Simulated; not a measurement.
**NbRh: stress in a strained cell**

NbRh is deformed so: zz strain of -1 %. What stress and forces result, by LAPW, PAW and all-electron datasets made for the crystal?

Method: DFT PBEsol, scalar-relativistic.

## 1. The structure to begin with

It takes space group P4/mmm (No. 123, tetragonal). Conventional cell: a = 2.842 Å, b = 2.842 Å, c = 3.809 Å, α = 90.00°, β = 90.00°, γ = 90.00°. Nb (site symmetry 4/mmm) has 8 Rh at 2.77 Å and 4 Nb at 2.84 Å as nearest neighbours. Rh (site symmetry 4/mmm) is surrounded by 8 Nb at 2.77 Å and 4 Rh at 2.84 Å.

As a file:

```cif
data_structure
_symmetry_space_group_name_H-M 'P4/mmm'
_symmetry_Int_Tables_number 123
_cell_length_a 2.8420
_cell_length_b 2.8420
_cell_length_c 3.8090
_cell_angle_alpha 90.000
_cell_angle_beta 90.000
_cell_angle_gamma 90.000
_cell_volume 30.77
loop_
_atom_site_label
_atom_site_type_symbol
_atom_site_symmetry_multiplicity
_atom_site_Wyckoff_symbol
_atom_site_fract_x
_atom_site_fract_y
_atom_site_fract_z
_atom_site_occupancy
Nb1 Nb 1 a 0.00000 0.00000 0.00000 1
Rh1 Rh 1 d 0.50000 0.50000 0.50000 1
```

The file gives the conventional cell by its symmetry; the runs use the cell typed in the input.

Atoms are numbered in the order of the input: Nb1, Rh2.

## 2. The deformed structure

Space group P4/mmm before, P4/mmm after.

## 3. Full-potential LAPW

input.yaml reads:

```yaml
crystal:
  lattice:
    - [2.842, 0.0, 0.0]
    - [0.0, 2.842, 0.0]
    - [0.0, 0.0, 3.77091]
  atoms:
    - { symbol: Nb, position: [0.0, 0.0, 0.0] }
    - { symbol: Rh, position: [0.5, 0.5, 0.5] }
kpoints:
  mp_grid: { grid: [14, 14, 11] }
  band_path:
    path:
      - [0.0, 0.0, 0.0]
      - [0.0, 0.5, 0.0]
      - [0.5, 0.5, 0.0]
      - [0.0, 0.0, 0.0]
      - [0.0, 0.0, 0.5]
      - [0.0, 0.5, 0.5]
      - [0.5, 0.5, 0.5]
      - [0.0, 0.0, 0.5]
      - [0.0, 0.5, 0.0]
    npoints: 5
scf:
  occupations: { method: fermi_dirac, width: 0.05 }
hamiltonian:
  xc: pbesol
  pseudopotentials: { kind: all_electron, lapw: { basis_error: 0.001 } }
output:
  forces: true
  stress: true
  eigenvalues: true
```

Command:

```sh
dft run input.yaml --threads 1 --pin off --max-ram 3072MiB --backend cpu --events-out ev --progress --plain --runs-dir out
```

Log (excerpt; [...] marks lines left out):

```text
LAPW: plane waves up to 8.093 Å⁻¹, error target 1.0e-3 eV per atom; small_component_spin mean_spin; Nb in spheres of 1.347 Å, 29 of its electrons in bands, Dirac shells []; Rh in spheres of 1.409 Å, 27 of its electrons in bands, Dirac shells []
[...]
Pseudopotentials: kind: all_electron
Pseudopotential: Nb, LAPW, valence charge 29, Koelling and Harmon's equation, gaussian nucleus
Pseudopotential: Rh, LAPW, valence charge 27, Koelling and Harmon's equation, gaussian nucleus
Functional definition: PBEsol
[...]
Crystal: 2 atoms, lattice volume = 30.458 Å³
Basis set: ecut = 249.5311038550208 eV, 269 PW (Γ), exchange–correlation at level 2
Bands: 34, of which v1, the nominal top of the filled ones, is band 28 counted from 1 (27 counted from 0)
Symmetry: 16 space group operations
Space group: P4/mmm (ITA 123), of the structure as read, at distance tolerance 3.1e-5 Å
k-points: 216 of 2156
[...]
SCF iter   1: F=—  HF=-234014.004777 eV  |F-HF|=—  |Δ(HF+E_count)|=         —  Δρ=4.62e-2  dr2=5.56e-1  ethr=9.91e-4  ⟨swp⟩=2.3  Hψ=45723  notcnv=0
[...]
the basis was enlarged: its passes take 1.1 MiB over the memory plan, 1 of 1 planned eigensolver slots
[...]
SCF iter  11: F=-234012.926785 eV  HF=-234012.926785 eV  |F-HF|=2.74e-8  |Δ(HF+E_count)|=   5.60e-8  Δρ=4.79e-6  dr2=1.31e-8  ethr=4.79e-10  ⟨swp⟩=2.0  Hψ=21660  notcnv=0
[...]
the search or the solves at the SCF's close seem to have found levels that the self-consistency loop had missed (the run counts 1). By its estimate they hold under 1e-12 electrons; where the run keeps them, the occupations were computed again with them
NSCF: frozen V_eff on 41 k-points
SCF converged after 11 iterations
Free energy (F): -234012.926785 eV
[...]
E sigma→0 (E₀):  -234012.919788 eV
Entropy (-TS):   -0.013994 eV (-6.997 meV/atom)
Fermi energy:    23.051330 eV
[...]
--- Forces (eV/Å), atoms counted from 1 ---
  atom   1  Nb    -0.00000000     0.00000000     0.00000000
  atom   2  Rh    -0.00000000    -0.00000000     0.00000000
[...]
--- Stress (GPa, compression-positive) ---
        0.636952       0.000000       0.000000
        0.000000       0.636952       0.000000
        0.000000       0.000000       4.484555
  P = ⅓ Tr σ = 1.9195 GPa (19.195 kbar)
--- Band table (eV; the first three rows and the last of 216) ---
[...]
```

Run time: 36 s. Hardware: 1 thread of Intel Xeon 6975P-C (Granite Rapids), shared host; peak memory 0.8 GiB.

Result: pressure 1.92 GPa; no gap.

## 4. PAW with frozen cores

input.yaml reads:

```yaml
crystal:
  lattice:
    - [2.842, 0.0, 0.0]
    - [0.0, 2.842, 0.0]
    - [0.0, 0.0, 3.77091]
  atoms:
    - { symbol: Nb, position: [0.0, 0.0, 0.0] }
    - { symbol: Rh, position: [0.5, 0.5, 0.5] }
kpoints:
  mp_grid: { grid: [14, 14, 11] }
scf:
  occupations: { method: fermi_dirac, width: 0.05 }
hamiltonian:
  xc: pbesol
  pseudopotentials: { kind: paw }
output:
  forces: true
  stress: true
  eigenvalues: true
  efg: { contact_densities: true }
```

Command:

```sh
dft run input.yaml --threads 1 --pin off --max-ram 3072MiB --backend cpu --events-out ev --progress --plain --runs-dir out
```

Log (excerpt; [...] marks lines left out):

```text
Nb, Rh: output.efg is read without spin–orbit coupling, which moves field gradients at and beside such atoms by some per cent and up to a factor of two; PAW files take it under magnetization.noncollinear and magnetization.spin_orbit
[...]
Pseudopotentials: kind: paw
Pseudopotential: Nb, paw, valence charge 13, recommended cutoff 420 eV (normal)
Pseudopotential: Rh, paw, valence charge 17, recommended cutoff 420 eV (normal)
[... 1 set-up line as earlier in the session ...]
[...]
Crystal: 2 atoms, lattice volume = 30.458 Å³
Basis set: ecut = 420 eV, 617 PW (Γ), exchange–correlation on 40×40×54 points (8 copies of the dense FFT grid, shifted against one another)
Bands: 19, of which v1, the nominal top of the filled ones, is band 15 counted from 1 (14 counted from 0)
[... 2 set-up lines as earlier in the session ...]
k-points: 216 of 2156
[...]
  atom   1  Nb    -0.00000000     0.00000000     0.00000000
  atom   2  Rh     0.00000000     0.00000000     0.00000000
[...]
--- Stress (GPa, compression-positive) ---
        0.625427       0.000000       0.000000
        0.000000       0.625427       0.000000
        0.000000       0.000000       4.474413
  P = ⅓ Tr σ = 1.9084 GPa (19.084 kbar)
--- PAW observables at the nuclei: V_zz in 10²¹ V/m², potentials from the cell's mean, atoms counted from 1 ---
  atom   1  Nb V_zz =    -1.458560   η = 0.0000   by run symmetry: allowed
            electrostatic potential = -6147.686230 V   contact ρ = 540052.500034 e/Å³
  atom   2  Rh V_zz =    +3.032116   η = 0.0000   by run symmetry: allowed
            electrostatic potential = -7028.432014 V   contact ρ = 788696.811123 e/Å³
--- Band table (eV; the first three rows and the last of 216) ---
  k-point 0: bands = ["-57.6551", "-33.9570", "-25.6466", "-25.4397", "-25.4397", "-10.0683", "-9.5333", "-9.5333", "13.6007", "15.1614", "15.6516", "18.4402", "18.4402", "19.8962", "20.0198", "22.0461", "25.0044", "25.0044", "25.2092"]
[...]
```

Wall time 4.1 s (1 thread of Intel Xeon 6975P-C (Granite Rapids), shared host); peak memory 0.49 GiB.

Read from it: pressure 1.91 GPa; no gap; Vzz Nb1 -1.46 (η = 0.00), Rh2 3.03 (η = 0.00) (10²¹ V/m²).

## 5. All-electron PAW on datasets made for the crystal

Changes to input.yaml since step 4:

```diff
@@ -14,3 +14,3 @@
   xc: pbesol
-  pseudopotentials: { kind: paw }
+  pseudopotentials: { kind: all_electron, datasets: crystal }
 output:
```

Command:

```sh
dft run input.yaml --threads 1 --pin off --max-ram 3072MiB --backend cpu --events-out ev --progress --plain --runs-dir out
```

Log (excerpt; [...] marks lines left out):

```text
[...]
band count auto-derived: 17 (N_el = 22.0; filled up to band 11; 15 by the electrons, moments and atoms)
Nb, Rh: output.efg is read without spin–orbit coupling, which moves field gradients at and beside such atoms by some per cent and up to a factor of two; PAW files take it under magnetization.noncollinear and magnetization.spin_orbit
[...]
[... 1 set-up line as earlier in the session ...]
Pseudopotential: Nb, paw, valence charge 13, recommended cutoff 280 eV (normal), Koelling and Harmon's equation, gaussian nucleus
Pseudopotential: Rh, paw, valence charge 17, recommended cutoff 280 eV (normal), Koelling and Harmon's equation, gaussian nucleus
[... 1 set-up line as earlier in the session ...]
[...]
Crystal: 2 atoms, lattice volume = 30.458 Å³
Basis set: ecut = 280 eV, 311 PW (Γ), exchange–correlation on 32×32×48 points (8 copies of the dense FFT grid, shifted against one another)
[...]
  atom   2  Rh     0.00000000     0.00000000     0.00000000
[...]
--- Stress (GPa, compression-positive) ---
        0.637060       0.000000       0.000000
        0.000000       0.637060       0.000000
        0.000000       0.000000       4.485576
  P = ⅓ Tr σ = 1.9199 GPa (19.199 kbar)
  It holds what live shells' own plane waves past their cutoff add
--- PAW observables at the nuclei: V_zz in 10²¹ V/m², potentials from the cell's mean, atoms counted from 1 ---
  atom   1  Nb V_zz =    -1.422194   η = 0.0000   by run symmetry: allowed
            electrostatic potential = -6145.859494 V   contact ρ = 540107.451401 e/Å³
  atom   2  Rh V_zz =    +3.053155   η = 0.0000   by run symmetry: allowed
            electrostatic potential = -7026.579412 V   contact ρ = 788718.798750 e/Å³
--- Band table (eV; the first three rows and the last of 216) ---
  k-point 0: bands = ["-31.6930", "-7.8025", "-7.2674", "-7.2674", "15.8642", "17.4236", "17.9128", "20.7042", "20.7042", "22.1606", "22.2833", "24.3118", "27.2705", "27.2705", "27.4750"]
[...]
```

It took 32 s on 1 thread of Intel Xeon 6975P-C (Granite Rapids), shared host; peak memory 1.1 GiB.

In short: pressure 1.92 GPa; no gap; Vzz Nb1 -1.42 (η = 0.00), Rh2 3.05 (η = 0.00) (10²¹ V/m²).

## 6. Stress and forces compared

Stress (GPa, compression positive):

```
          method    xx    yy    zz    yz    xz    xy
            LAPW  0.64  0.64  4.48  0.00  0.00  0.00
             PAW  0.63  0.63  4.47  0.00  0.00  0.00
crystal datasets  0.64  0.64  4.49  0.00  0.00  0.00
```

| method | pressure (GPa) | Vzz Nb1 (10²¹ V/m²) | Vzz Rh2 (10²¹ V/m²) | SCF cycles, all passes |
| --- | --- | --- | --- | --- |
| LAPW | 1.92 | – | – | 11 |
| PAW | 1.91 | -1.46 | 3.03 | 6 |
| crystal datasets | 1.92 | -1.42 | 3.05 | 11 |

## 7. Outcome

| quantity | value |
| --- | --- |
| pressure | LAPW 1.92, PAW 1.91, crystal datasets 1.92 GPa |
| largest shear or deviatoric stress (LAPW) | 2.57 GPa |

In words: The largest part of the stress beyond the pressure is 2.57 GPa in size, in the zz component; the atoms are carried along and not relaxed. No run of the undeformed cell stands beside it, so the pressure holds what the given cell had before the change. PAW: stress within 0.01 GPa of LAPW. Crystal datasets: stress within 0.01 GPa of LAPW.
